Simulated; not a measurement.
Molecular dynamics of Cs2KYF6

Input file:

```yaml
crystal:
  lattice:
    - [9.445, 0.0, 0.0]
    - [0.0, 9.445, 0.0]
    - [0.0, 0.0, 9.445]
  atoms:
    - { symbol: K, position: [0.52314878, 0.50553672, 0.49251366] }
    - { symbol: Cs, position: [0.24635094, 0.21328693, 0.23065355] }
    - { symbol: Cs, position: [0.75157256, 0.77911111, 0.74250896] }
    - { symbol: "Y", position: [0.01418202, 0.00892529, -0.02350342] }
    - { symbol: F, position: [0.23086818, 0.50976912, 0.56779855] }
    - { symbol: F, position: [0.53433071, 0.24342832, 0.46896925] }
    - { symbol: F, position: [0.77138041, 0.45233449, 0.53814109] }
    - { symbol: F, position: [0.44966675, 0.77286755, 0.49415012] }
    - { symbol: F, position: [0.44609547, 0.47988416, 0.25875321] }
    - { symbol: F, position: [0.60641567, 0.46953867, 0.86076639] }
    - { symbol: K, position: [-0.02623735, -0.00164029, 0.45111394] }
    - { symbol: Cs, position: [0.7768299, 0.78945868, 0.19035787] }
    - { symbol: Cs, position: [0.25970355, 0.24203823, 0.73183765] }
    - { symbol: "Y", position: [0.49678719, 0.5031877, 0.0366625] }
    - { symbol: F, position: [0.68904794, -0.0533599, 0.52345791] }
    - { symbol: F, position: [-0.02820325, 0.72718119, 0.51185941] }
    - { symbol: F, position: [0.2523049, 0.01791367, 0.48338177] }
    - { symbol: F, position: [0.00862759, 0.27118815, 0.55758584] }
    - { symbol: F, position: [0.03541919, -0.02726788, 0.19125961] }
    - { symbol: F, position: [0.00203948, 0.02581769, 0.75226829] }
    - { symbol: K, position: [-0.03307523, 0.52215234, 0.01560369] }
    - { symbol: Cs, position: [0.73653446, 0.23150935, 0.72461256] }
    - { symbol: Cs, position: [0.19557364, 0.74331652, 0.2788785] }
    - { symbol: "Y", position: [0.48755727, 0.01098284, 0.49415718] }
    - { symbol: F, position: [0.71701507, 0.50816522, 0.13650171] }
    - { symbol: F, position: [0.04888109, 0.22432892, -0.00352766] }
    - { symbol: F, position: [0.29763551, 0.59769892, 0.02956228] }
    - { symbol: F, position: [-0.01789122, 0.78405247, -0.05481005] }
    - { symbol: F, position: [-0.06699823, 0.49752578, 0.75719777] }
    - { symbol: F, position: [-0.006111, 0.46101365, 0.31641186] }
    - { symbol: K, position: [0.49847084, -0.02878736, -0.00293931] }
    - { symbol: Cs, position: [0.27356257, 0.7903302, 0.71849557] }
    - { symbol: Cs, position: [0.77364025, 0.23734968, 0.26770579] }
    - { symbol: "Y", position: [-0.00829962, 0.50801783, 0.54468089] }
    - { symbol: F, position: [0.23864121, -0.00808471, -0.02761736] }
    - { symbol: F, position: [0.57938039, 0.70725975, 0.00364776] }
    - { symbol: F, position: [0.78894273, 0.04843956, -0.00028185] }
    - { symbol: F, position: [0.44019599, 0.27711401, -0.00621265] }
    - { symbol: F, position: [0.464278, 0.01380226, 0.70758991] }
    - { symbol: F, position: [0.50389512, 0.01711948, 0.26845551] }
basis:
  ecutwfc: 420.0
kpoints:
  mp_grid: { grid: [1, 1, 1] }
hamiltonian:
  xc: lda
scf:
  occupations: { method: fermi_dirac, width: 0.05 }
  lower_state_search: "off"
md:
  timestep: 2
  n_steps: 180
  ensemble: nvt_langevin
  temperature: 910.0
  initial_velocities: maxwell_boltzmann
  seed: 28869
  friction: 0.05
```

Command:

```bash
$ dft run input.yaml --threads 2 --pin off --max-ram 5120MiB --backend cpu --events-out ev --progress --plain --runs-dir out
```

It goes on from the last frame of an earlier run, with new velocities.

Output, in part (step lines):

```
md step     0: t =     0.00 fs  T =   887.2 K  F+E_penalty+E_count = -84120.09354763 eV  E_kin = 4.587437 eV  (9 SCF iters)
md step     1: t =     2.00 fs  T =   940.7 K  F+E_penalty+E_count = -84120.15421650 eV  E_kin = 4.863863 eV  (8 SCF iters)
md step     2: t =     4.00 fs  T =   956.6 K  F+E_penalty+E_count = -84120.19360446 eV  E_kin = 4.945771 eV  (8 SCF iters)
md step     3: t =     6.00 fs  T =  1031.2 K  F+E_penalty+E_count = -84120.23722285 eV  E_kin = 5.331537 eV  (8 SCF iters)
md step     4: t =     8.00 fs  T =   996.5 K  F+E_penalty+E_count = -84120.27052574 eV  E_kin = 5.152372 eV  (8 SCF iters)
md step     5: t =    10.00 fs  T =   961.1 K  F+E_penalty+E_count = -84120.31113845 eV  E_kin = 4.969114 eV  (7 SCF iters)
md step     6: t =    12.00 fs  T =   972.1 K  F+E_penalty+E_count = -84120.35419297 eV  E_kin = 5.026062 eV  (7 SCF iters)
md step     7: t =    14.00 fs  T =  1014.8 K  F+E_penalty+E_count = -84120.38254807 eV  E_kin = 5.246981 eV  (7 SCF iters)
[... lines left out ...]
```

The steps, from the saved trajectory:

| time (fs) | T (K) | potential energy less start (eV) |
| --- | --- | --- |
| 0.0 | 887 | 0.000 |
| 12.0 | 972 | -0.261 |
| 24.0 | 1032 | -0.113 |
| 36.0 | 664 | 0.169 |
| 48.0 | 847 | 0.304 |
| 60.0 | 791 | 0.576 |
| 72.0 | 979 | 0.715 |
| 84.0 | 829 | 0.152 |
| 96.0 | 935 | 0.078 |
| 108.0 | 1203 | 0.254 |
| 120.0 | 757 | 1.036 |
| 132.0 | 813 | 1.093 |
| 144.0 | 917 | 0.750 |
| 156.0 | 908 | 1.233 |
| 168.0 | 964 | 1.937 |
| 180.0 | 822 | 1.955 |
| 192.0 | 934 | 1.303 |
| 204.0 | 960 | 1.134 |
| 216.0 | 894 | 1.557 |
| 228.0 | 865 | 1.978 |
| 240.0 | 764 | 2.514 |
| 252.0 | 1052 | 2.050 |
| 264.0 | 723 | 1.661 |
| 276.0 | 735 | 1.829 |
| 288.0 | 893 | 2.141 |
| 300.0 | 949 | 2.189 |
| 312.0 | 948 | 1.927 |
| 324.0 | 720 | 1.229 |
| 336.0 | 933 | 0.743 |
| 348.0 | 1244 | 0.510 |
| 360.0 | 752 | 0.703 |

The run went to its last step. A run of 0.36 ps of so small a system gives no equilibrium averages. Limits of this set-up: coarse k mesh.

Mean squared displacements from the first frame to the last, about the centre of mass: K 0.39 Å², Cs 0.13 Å², Y 0.08 Å², F 0.36 Å².

Last frame:

```xyz
40
Lattice="9.4450 0.0000 0.0000 0.0000 9.4450 0.0000 0.0000 0.0000 9.4450" Properties=species:S:1:pos:R:3
K 4.220 5.015 4.714
Cs 2.571 2.039 2.110
Cs 7.317 7.314 7.196
Y 0.165 0.137 0.064
F 2.017 4.335 5.496
F 4.624 2.169 4.662
F 7.377 4.890 5.578
F 4.102 7.418 4.773
F 4.325 4.670 2.320
F 6.553 4.684 8.194
K -0.484 0.138 4.861
Cs 6.899 7.487 1.820
Cs 2.370 1.810 6.932
Y 4.941 4.748 0.250
F 6.637 -0.816 4.117
F 0.170 6.971 4.344
F 2.310 -0.020 4.429
F -0.326 2.799 5.277
F -0.197 -0.133 2.050
F 0.139 0.167 7.251
K 0.009 4.550 -0.293
Cs 6.792 2.148 7.056
Cs 1.682 7.132 2.364
Y 4.499 -0.018 4.425
F 6.840 4.839 1.459
F 0.201 2.059 0.627
F 2.990 4.961 -0.582
F -0.057 7.361 0.000
F 0.179 5.464 7.007
F 0.513 4.124 2.857
K 4.809 -0.046 -0.302
Cs 2.054 7.469 6.862
Cs 7.321 2.506 2.410
Y -0.007 4.847 4.954
F 2.300 -0.003 -0.161
F 5.137 6.804 -0.413
F 7.243 0.557 -0.180
F 4.663 2.552 0.196
F 4.341 0.214 6.450
F 4.829 0.306 2.290
```

Time of the run: 16 min on 2 threads of Arm Neoverse V2, with other jobs on the host, peak memory 0.84 GiB.
